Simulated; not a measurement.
# Ga4RuPt: from a guess to a relaxed structure, part 2 of 2

The task: take a trial cell of Ga4RuPt to zero force and stress.

DFT PBE, scalar-relativistic, plane waves, PAW. Earlier steps stand in the parts before.

### 4 Full relaxation

Contents of input.yaml:

```yaml
crystal:
  lattice:
    - [0.0, 3.62427394, 3.62427394]
    - [3.62427394, 0.0, 3.62427394]
    - [3.62427394, 3.62427394, 0.0]
  atoms:
    - { symbol: Ga, position: [0.87668604, 0.37443799, 0.37443799] }
    - { symbol: Ga, position: [0.37443799, 0.37443799, 0.37443799] }
    - { symbol: Ga, position: [0.37443799, 0.87668604, 0.37443799] }
    - { symbol: Ga, position: [0.37443799, 0.37443799, 0.87668604] }
    - { symbol: Ru, position: [0.75, 0.75, 0.75] }
    - { symbol: Pt, position: [0.0, 0.0, 0.0] }
basis:
  ecutwfc: 420
kpoints:
  mp_grid: { grid: [10, 10, 10] }
hamiltonian:
  xc: pbe
scf:
  occupations: { method: gaussian, width: 0.1 }
output:
  forces: true
  stress: true
  eigenvalues: true
relax:
  adjacent_minimum: "off"
  f_tol: 0.01
  max_steps: 80
  cell: { stress_tol: 0.05 }
```

On the command line:

```
$ dft run input.yaml --threads 1 --pin off --max-ram 2560MiB --backend cpu --events-out ev --progress --plain --runs-dir out
```

Standard output:

```text
Warning: RAYON_NUM_THREADS=1 ignored (pool sized by the plan → 1); use --threads N
Engine: dft, aarch64-unknown-linux-gnu
Pseudopotentials: kind: paw
Pseudopotential: Ga, paw, valence charge 13, recommended cutoff 420 eV (normal), Ga.paw
Pseudopotential: Ru, paw, valence charge 16, recommended cutoff 420 eV (normal), Ru.paw
Pseudopotential: Pt, paw, valence charge 18, recommended cutoff 420 eV (normal), Pt.paw
Functional definition: PBE
  parameter kappa = 0.804
  parameter beta = 0.06672455060314922
  exchange = pbe_x(kappa = kappa, mu = beta*pi^2/3)
  correlation = pbe_c(beta = beta)
Crystal: 6 atoms, lattice volume = 95.212 Å³
Basis set: ecut = 420 eV, 1837 PW (Γ), exchange–correlation on 72×72×72 points (8 copies of the dense FFT grid, shifted against one another)
Bands: 52, of which v1, the nominal top of the filled ones, is band 43 counted from 1 (42 counted from 0)
Symmetry: 24 space group operations
Space group: F-43m (ITA 216), of the structure as read, at distance tolerance 4.6e-5 Å
k-points: 47 of 1000 (time reversal used)
Non-local potential: Ga, projectors of the file, l = 0: 2, l = 1: 2, l = 2: 3, l = 3: 1
Non-local potential: Ru, projectors of the file, l = 0: 3, l = 1: 2, l = 2: 2, l = 3: 1
Non-local potential: Pt, projectors of the file, l = 0: 3, l = 1: 2, l = 2: 2, l = 3: 1
PAW form: soft (Blöchl's): semilocal exchange-correlation on the pseudo side does not see the compensation charge
PAW one-centre angular grid: Ga, 590 points (default); XC on 64 Gauss nodes
PAW one-centre angular grid: Ru, 590 points (default); XC on 64 Gauss nodes
PAW one-centre angular grid: Pt, 590 points (default); XC on 64 Gauss nodes
Initial density: superposition of atomic densities (neutral atoms: chi_scale 0, normalization atom), corrected by the library's trained network
Initial wavefunctions: pseudopotential atomic-orbital guess
Functional: x = pbe(κ = 0.804, μ = 0.2195149727645171), c = pbe(β = 0.06672455060314922)
SCF iter   1: F=—  HF=-33532.205211 eV  |F-HF|=—  |Δ(HF+E_count)|=         —  Δρ=4.54e-3  dr2=2.99e-2  ethr=1.77e-3  ⟨swp⟩=5.5  Hψ=7798  notcnv=0  defer=13
preconditioner: auto → Kerker (q_TF=auto, 2.682 Å⁻¹)  [metal: Δε(μ)=0.032 eV  Ē_g=13.744 eV  σ=0.100 eV  W_gap=0.18  n_scr=26 (ndim 8)  ℏωp=31.8 eV  f_vac=0.000  D(μ)=2.42/eV (n_scr^D=14)]
SCF iter   2: F=—  HF=-33532.204455 eV  |F-HF|=—  |Δ(HF+E_count)|=   7.56e-4  Δρ=2.62e-3  dr2=9.80e-3  ethr=3.47e-5  ⟨swp⟩=1.7  Hψ=2875  notcnv=0  defer=14
SCF iter   3: F=—  HF=-33532.203472 eV  |F-HF|=—  |Δ(HF+E_count)|=   9.83e-4  Δρ=4.72e-4  dr2=3.24e-4  ethr=1.14e-5  ⟨swp⟩=1.6  Hψ=2421  notcnv=0  defer=14
SCF iter   4: F=—  HF=-33532.203391 eV  |F-HF|=—  |Δ(HF+E_count)|=   8.06e-5  Δρ=2.05e-4  dr2=4.74e-5  ethr=3.77e-7  ⟨swp⟩=2.0  Hψ=3862  notcnv=0  defer=14
SCF iter   5: F=—  HF=-33532.203365 eV  |F-HF|=—  |Δ(HF+E_count)|=   2.65e-5  Δρ=7.11e-5  dr2=7.42e-6  ethr=5.51e-8  ⟨swp⟩=2.2  Hψ=3954  notcnv=0  defer=14
SCF iter   6: F=—  HF=-33532.203363 eV  |F-HF|=—  |Δ(HF+E_count)|=   1.74e-6  Δρ=1.91e-5  dr2=3.84e-7  ethr=8.62e-9  ⟨swp⟩=2.0  Hψ=3896  notcnv=0  defer=14
SCF iter   7: F=-33532.203363 eV  HF=-33532.203363 eV  |F-HF|=1.18e-8  |Δ(HF+E_count)|=   4.98e-8  Δρ=5.49e-6  dr2=2.82e-8  ethr=1.16e-10  ⟨swp⟩=7.7  Hψ=10050  notcnv=0
SCF 1 converged in 7 iterations: F = -33532.203363 eV  dr2 = 2.82e-8
relax step   1: F+E_penalty+E_count = -33532.20336307 eV  Δ(F+E_penalty+E_count) = +0.000e0 eV  max|allowed force component| = 1.203e-1 eV/Å  Δτ_max = 0.0000 Å  P = -3.163 GPa  Ω = 95.212 Å³  (7 SCF iters, dr2 threshold 1.00e-7 eV, accepted)
Crystal: 6 atoms, lattice volume = 92.190 Å³
Basis set: ecut = 420 eV, 1807 PW (Γ), exchange–correlation on 72×72×72 points (8 copies of the dense FFT grid, shifted against one another)
Initial density: handed on by an earlier stage of this run
Initial wavefunctions: those handed on with the density
iter 1 solved again at ethr=3.99e-5 eV; its pass at ethr=3.10e-3 eV (dr2=3.43e-2 eV) is discarded
SCF iter   1: F=—  HF=-33532.241417 eV  |F-HF|=—  |Δ(HF+E_count)|=         —  Δρ=4.29e-3  dr2=3.49e-2  ethr=3.99e-5  ⟨swp⟩=2.0  Hψ=11153  notcnv=0
preconditioner: auto → Kerker (q_TF=auto, 2.697 Å⁻¹)  [metal: Δε(μ)=0.035 eV  Ē_g=13.944 eV  σ=0.100 eV  W_gap=0.19  n_scr=26 (ndim 8)  ℏωp=32.4 eV  f_vac=0.000  D(μ)=2.52/eV (n_scr^D=14)]
SCF iter   2: F=—  HF=-33532.237329 eV  |F-HF|=—  |Δ(HF+E_count)|=   4.09e-3  Δρ=2.23e-3  dr2=1.06e-2  ethr=3.99e-5  ⟨swp⟩=1.0  Hψ=2444  notcnv=0
SCF iter   3: F=—  HF=-33532.235578 eV  |F-HF|=—  |Δ(HF+E_count)|=   1.75e-3  Δρ=4.61e-4  dr2=3.75e-4  ethr=1.23e-5  ⟨swp⟩=2.0  Hψ=2666  notcnv=0
SCF iter   4: F=—  HF=-33532.235533 eV  |F-HF|=—  |Δ(HF+E_count)|=   4.48e-5  Δρ=2.75e-4  dr2=5.85e-5  ethr=4.37e-7  ⟨swp⟩=2.0  Hψ=4054  notcnv=0
SCF iter   5: F=—  HF=-33532.235477 eV  |F-HF|=—  |Δ(HF+E_count)|=   5.55e-5  Δρ=7.72e-5  dr2=5.78e-6  ethr=6.80e-8  ⟨swp⟩=2.0  Hψ=3529  notcnv=0
SCF iter   6: F=-33532.235476 eV  HF=-33532.235477 eV  |F-HF|=1.21e-7  |Δ(HF+E_count)|=   7.39e-7  Δρ=1.46e-5  dr2=2.53e-7  ethr=6.98e-10  ⟨swp⟩=2.9  Hψ=9727  notcnv=0
SCF 2 converged in 6 iterations: F = -33532.235476 eV  dr2 = 2.53e-7
relax step   2: F+E_penalty+E_count = -33532.23547644 eV  Δ(F+E_penalty+E_count) = -3.211e-2 eV  max|allowed force component| = 7.238e-3 eV/Å  Δτ_max = 0.0067 Å  P = +0.346 GPa  Ω = 92.190 Å³  energy of the carried Pulay correction = +1.333e-3 eV  (6 SCF iters, dr2 threshold 6.00e-7 eV, accepted)
Crystal: 6 atoms, lattice volume = 92.472 Å³
iter 1 solved again at ethr=2.98e-7 eV; its pass at ethr=3.10e-3 eV (dr2=2.56e-4 eV) is discarded
SCF iter   1: F=—  HF=-33532.235695 eV  |F-HF|=—  |Δ(HF+E_count)|=         —  Δρ=3.85e-4  dr2=2.75e-4  ethr=2.98e-7  ⟨swp⟩=2.3  Hψ=9716  notcnv=0
preconditioner: auto → Kerker (q_TF=auto, 2.696 Å⁻¹)  [metal: Δε(μ)=0.022 eV  Ē_g=13.923 eV  σ=0.100 eV  W_gap=0.13  n_scr=26 (ndim 8)  ℏωp=32.3 eV  f_vac=0.000  D(μ)=2.34/eV (n_scr^D=14)]
SCF iter   2: F=—  HF=-33532.235661 eV  |F-HF|=—  |Δ(HF+E_count)|=   3.40e-5  Δρ=2.00e-4  dr2=8.04e-5  ethr=2.98e-7  ⟨swp⟩=1.0  Hψ=2444  notcnv=0
SCF iter   3: F=—  HF=-33532.235648 eV  |F-HF|=—  |Δ(HF+E_count)|=   1.33e-5  Δρ=4.19e-5  dr2=2.68e-6  ethr=9.34e-8  ⟨swp⟩=2.0  Hψ=2671  notcnv=0
SCF iter   4: F=—  HF=-33532.235648 eV  |F-HF|=—  |Δ(HF+E_count)|=   3.10e-7  Δρ=2.32e-5  dr2=4.12e-7  ethr=3.11e-9  ⟨swp⟩=2.0  Hψ=4036  notcnv=0
iter 5 did not close the SCF: its close was put off for the readings that it lacked (scf_convergence_deferred on its scf_iter line)
SCF iter   5: F=-33532.235647 eV  HF=-33532.235647 eV  |F-HF|=1.89e-8  |Δ(HF+E_count)|=   4.10e-7  Δρ=6.21e-6  dr2=4.30e-8  ethr=4.79e-10  ⟨swp⟩=2.0  Hψ=3520  notcnv=0
SCF iter   6: F=-33532.235647 eV  HF=-33532.235647 eV  |F-HF|=4.73e-10  |Δ(HF+E_count)|=   4.95e-9  Δρ=1.20e-6  dr2=1.31e-9  ethr=5.00e-11  ⟨swp⟩=1.3  Hψ=7150  notcnv=0
SCF 3 converged in 6 iterations: F = -33532.235647 eV  dr2 = 1.31e-9
relax step   3: F+E_penalty+E_count = -33532.23564745 eV  Δ(F+E_penalty+E_count) = -1.710e-4 eV  max|allowed force component| = 2.830e-3 eV/Å  Δτ_max = 0.0002 Å  P = -0.015 GPa  Ω = 92.472 Å³  energy of the carried Pulay correction = +1.207e-3 eV  (6 SCF iters, dr2 threshold 2.99e-7 eV, accepted)
Initial wavefunctions: pseudopotential atomic-orbital guess (no wavefunctions were taken with the density)
iter 1 solved again at ethr=3.69e-8 eV; its pass at ethr=3.10e-3 eV (dr2=3.17e-5 eV) is discarded
SCF iter   1: F=—  HF=-33532.234381 eV  |F-HF|=—  |Δ(HF+E_count)|=         —  Δρ=6.15e-5  dr2=8.77e-7  ethr=3.69e-8  ⟨swp⟩=3.0  Hψ=14677  notcnv=0
preconditioner: auto → Kerker (q_TF=auto, 2.696 Å⁻¹)  [metal: Δε(μ)=0.022 eV  Ē_g=13.923 eV  σ=0.100 eV  W_gap=0.12  n_scr=26 (ndim 8)  ℏωp=32.3 eV  f_vac=0.000  D(μ)=2.36/eV (n_scr^D=14)]
SCF iter   2: F=—  HF=-33532.234376 eV  |F-HF|=—  |Δ(HF+E_count)|=   5.12e-6  Δρ=5.10e-5  dr2=1.01e-6  ethr=1.02e-9  ⟨swp⟩=2.7  Hψ=5036  notcnv=0
SCF iter   3: F=—  HF=-33532.234376 eV  |F-HF|=—  |Δ(HF+E_count)|=   5.75e-8  Δρ=1.55e-5  dr2=9.30e-8  ethr=1.02e-9  ⟨swp⟩=2.0  Hψ=3471  notcnv=0
SCF iter   4: F=—  HF=-33532.234376 eV  |F-HF|=—  |Δ(HF+E_count)|=   9.33e-8  Δρ=2.84e-6  dr2=5.88e-9  ethr=1.08e-10  ⟨swp⟩=2.1  Hψ=3721  notcnv=0
SCF iter   5: F=—  HF=-33532.234376 eV  |F-HF|=—  |Δ(HF+E_count)|=   7.42e-9  Δρ=6.76e-7  dr2=3.82e-10  ethr=6.84e-12  ⟨swp⟩=2.0  Hψ=4034  notcnv=0
SCF iter   6: F=-33532.234376 eV  HF=-33532.234376 eV  |F-HF|=7.28e-12  |Δ(HF+E_count)|=  1.09e-10  Δρ=1.09e-7  dr2=1.50e-11  ethr=1.00e-12  ⟨swp⟩=4.1  Hψ=8681  notcnv=0
SCF 4 converged in 6 iterations: F = -33532.234376 eV  dr2 = 1.50e-11
relax step   4: F+E_penalty+E_count = -33532.23437589 eV  Δ(F+E_penalty+E_count) = +1.272e-3 eV  max|allowed force component| = 2.829e-3 eV/Å  Δτ_max = 0.0000 Å  P = -0.007 GPa  Ω = 92.472 Å³  stress off target by 6.56e-3 GPa  SCF on the basis re-selected at this cell (its energy is not comparable with the rows above)  (6 SCF iters)
basis re-selected at this cell: Δ(F+E_penalty+E_count) = +1.272e-3 eV, ΔP = +0.009 GPa vs the last step (what re-selecting the basis moved, of the pressure what is left beyond the Pulay correction that the steps carried, after the strain that the cell walked since its last selection, with what the two solves' SCF thresholds leave and, on support functions, any second-order correction that the steps lacked; it is no measure of the basis error at this ecutwfc). This SCF's stress stands 6.56e-3 GPa from its target on what of the cell is left free (relax.cell.stress_tol is 5.00e-2 GPa) and its largest allowed force component is 2.83e-3 eV/Å (relax.f_tol is 1.00e-2 eV/Å): within both
SCF converged after 6 iterations
Free energy (F): -33532.234376 eV
Harris-Foulkes:  -33532.234376 eV  (|F-HF|=7.28e-12)
Internal energy: -33532.222593 eV  (E = F + TS)
E sigma→0 (E₀):  -33532.228485 eV
Entropy (-TS):   -0.011783 eV (-1.964 meV/atom)
Fermi energy:    15.659981 eV
--- Per-component energies (eV) ---
  E_band       = -293.412278
  E_kinetic    = 1619.105414
  E_local      = -9604.548368  (includes V_loc(G=0)·N_el)
  E_nonlocal   = 2247.161315
  E_hartree    = 4188.822874
  E_xc         = -728.736896
  E_vxc        = -774.220144  (∫ρ·V_xc dr)
  E_paw        = -20872.602159  (= ΣΔE_a)
  E_vpaw       = -2158.556073  (= ΣTr[D̂ρ^β])
  E_aug_tail   = -0.000426  (compensation charges beyond the density's cutoff)
  E_ewald      = -10381.424348
  E_smearing   = -0.011783  (= −TS)
  E_closure    = -0.000000  (closes the sum)
  Σ components = -33532.234376   (vs F -33532.234376, Δ=0.00e0)
--- Forces (eV/Å), atoms counted from 1 ---
  atom   1  Ga     0.00282852    -0.00282852    -0.00282852
  atom   2  Ga     0.00282852     0.00282852     0.00282852
  atom   3  Ga    -0.00282852     0.00282852    -0.00282852
  atom   4  Ga    -0.00282852    -0.00282852     0.00282852
  atom   5  Ru     0.00000000    -0.00000000    -0.00000000
  atom   6  Pt    -0.00000000    -0.00000000    -0.00000000
  max |Σ_I F_I| component: 5.03e-17 eV/Å
--- Stress (GPa, compression-positive) ---
       -0.006557      -0.000000      -0.000000
        0.000000      -0.006557      -0.000000
       -0.000000      -0.000000      -0.006557
  P = ⅓ Tr σ = -0.0066 GPa (-0.066 kbar)
--- Band table (eV; the first three rows and the last of 47) ---
  k-point 0: bands = ["-82.1991", "-56.3834", "-36.4608", "-36.4608", "-36.4608", "-26.4080", "-26.4080", "-26.4080", "-0.6892", "-0.3089", "-0.3089", "-0.3089", "-0.2112", "-0.2112", "0.0652", "0.0652", "0.0652", "0.3295", "0.3295", "0.3295", "0.3476", "0.3476", "0.3476", "0.3485", "0.3485", "0.5856", "0.5856", "0.5856", "3.4057", "10.1593", "11.1802", "11.1802", "11.1802", "11.3869", "11.3869", "11.6658", "11.6658", "11.6658", "14.7378", "14.7378", "15.0317", "15.1489", "15.1489", "15.1489", "17.0108", "17.0108", "17.0108", "19.3899", "19.3899", "19.3899", "19.6607", "19.6607"]
  k-point 1: bands = ["-82.1991", "-56.3834", "-36.4608", "-36.4608", "-36.4608", "-26.4081", "-26.4080", "-26.4080", "-0.6712", "-0.3046", "-0.2970", "-0.2970", "-0.2033", "-0.2033", "0.0647", "0.0706", "0.0706", "0.3238", "0.3238", "0.3282", "0.3293", "0.3452", "0.3452", "0.3470", "0.3470", "0.5659", "0.5659", "0.5856", "3.4869", "9.6280", "10.9521", "10.9521", "11.0049", "11.4029", "11.4029", "11.9514", "11.9514", "12.0936", "14.6694", "14.6694", "15.0184", "15.2644", "15.2644", "15.6052", "16.7182", "16.9144", "16.9144", "18.6596", "18.6596", "19.2904", "20.6262", "20.6262"]
  k-point 2: bands = ["-82.1991", "-56.3834", "-36.4608", "-36.4608", "-36.4608", "-26.4082", "-26.4080", "-26.4080", "-0.6223", "-0.2905", "-0.2700", "-0.2700", "-0.1734", "-0.1734", "0.0635", "0.0867", "0.0867", "0.2726", "0.3014", "0.3014", "0.3286", "0.3413", "0.3413", "0.3449", "0.3449", "0.5108", "0.5108", "0.5856", "3.7277", "8.6490", "10.6174", "10.6174", "10.7309", "11.5515", "11.5515", "12.3281", "12.3281", "12.6922", "14.5533", "14.5533", "15.1926", "15.5181", "15.5181", "15.6400", "16.5560", "16.5560", "17.0639", "18.2593", "18.2593", "19.4667", "21.8159", "21.8159"]
  k-point 46: bands = ["-82.1991", "-56.3834", "-36.4609", "-36.4609", "-36.4608", "-26.4084", "-26.4082", "-26.4081", "-0.2477", "-0.2472", "-0.1756", "-0.1754", "0.0005", "0.0008", "0.0558", "0.0564", "0.1635", "0.1657", "0.1770", "0.1787", "0.2479", "0.2485", "0.3228", "0.3234", "0.3372", "0.3379", "0.3932", "0.3932", "5.8581", "5.8774", "8.7416", "9.1579", "11.6888", "11.7949", "12.5969", "12.6197", "12.8375", "13.4614", "13.6284", "14.1932", "14.2282", "14.5146", "15.6069", "15.9697", "17.0341", "17.5365", "19.5905", "19.7001", "20.3175", "20.5134", "22.3399", "23.1097"]
--- Relaxed structure (3 steps of the walk, 3 accepted, 1 SCFs on fresh bases) ---
  F+E_penalty+E_count = -33532.23437589 eV   max|allowed force component| = 2.829e-3 eV/Å   (the final SCF, on the basis selected at the relaxed cell)
  cell:  # Å, volume = 92.4718 Å³
    - [-1.057289696825835e-33, 3.5891620683163286, 3.5891620683163286]
    - [3.5891620683163286, 7.260905146876214e-34, 3.5891620683163286]
    - [3.5891620683163286, 3.5891620683163286, 7.643058049343406e-35]
  atoms:
    - { symbol: Ga, position: [0.8750390828680128, 0.3749869723773291, 0.37498697237732903] }
    - { symbol: Ga, position: [0.3749869723773291, 0.3749869723773291, 0.3749869723773291] }
    - { symbol: Ga, position: [0.3749869723773291, 0.8750390828680128, 0.37498697237732903] }
    - { symbol: Ga, position: [0.3749869723773291, 0.3749869723773291, 0.8750390828680128] }
    - { symbol: Ru, position: [0.75, 0.75, 0.75] }
    - { symbol: Pt, position: [-4.653351506233895e-18, -4.618450652835201e-18, -4.614711275685342e-18] }
```

Wall time 81 s (1 thread of Arm Neoverse V2, shared host); peak memory 0.47 GiB.

The steps of the relaxation:

| step | E - E(step 1) (eV/cell) | largest force component (eV/Å) | pressure (GPa) | volume (Å³) |
| --- | --- | --- | --- | --- |
| 1 | 0.0000 | 0.1203 | -3.16 | 95.21 |
| 2 | -0.0321 | 0.0072 | 0.35 | 92.19 |
| 3 | -0.0323 | 0.0028 | -0.02 | 92.47 |
| 4 | -0.0310 | 0.0028 | -0.01 | 92.47 |

Step 1 is the start. Step 4 repeats the geometry before it on a plane-wave basis chosen anew for that cell, so its energy need not be comparable with the rows above.

Lengths and angles in the start's conventional setting:

|  | before | after | change |
| --- | --- | --- | --- |
| a (Å) | 7.249 | 7.178 | -1.0 % |
| b (Å) | 7.249 | 7.178 | -1.0 % |
| c (Å) | 7.249 | 7.178 | -1.0 % |
| volume (Å³/atom) | 15.87 | 15.41 | -2.9 % |
| shortest distance (Å) | 2.551 | 2.538 | -0.5 % |
| space group (0.01 Å) | F-43m | F-43m | same |

The run keeps the 24 symmetry operations of the start, so it could not have lowered the symmetry.

### 5 Summary of results

This closing draws on all 2 parts. Changes of volume or cell count from the first structure of part 1.

| quantity | value |
| --- | --- |
| symmetry at the end (tolerance 0.05 Å) | space group F-43m (No. 216) |
| conventional cell | a = 7.178 Å, b = 7.178 Å, c = 7.178 Å, α = 90.00°, β = 90.00°, γ = 90.00° |
| volume | 15.41 Å³/atom |
| energy over the elements | +0.26 eV/atom |
| gap on the mesh | none (metal) |

**Reading.** The space group F-43m (No. 216) is kept, and the volume per atom shrinks by 2.9 % from the first guess. With a positive formation energy it can't be a ground state. No finished test with a distortion of lower symmetry is shown, so the end may be a saddle point. Spin-orbit coupling is left out for Pt. Other magnetic orders were not searched.
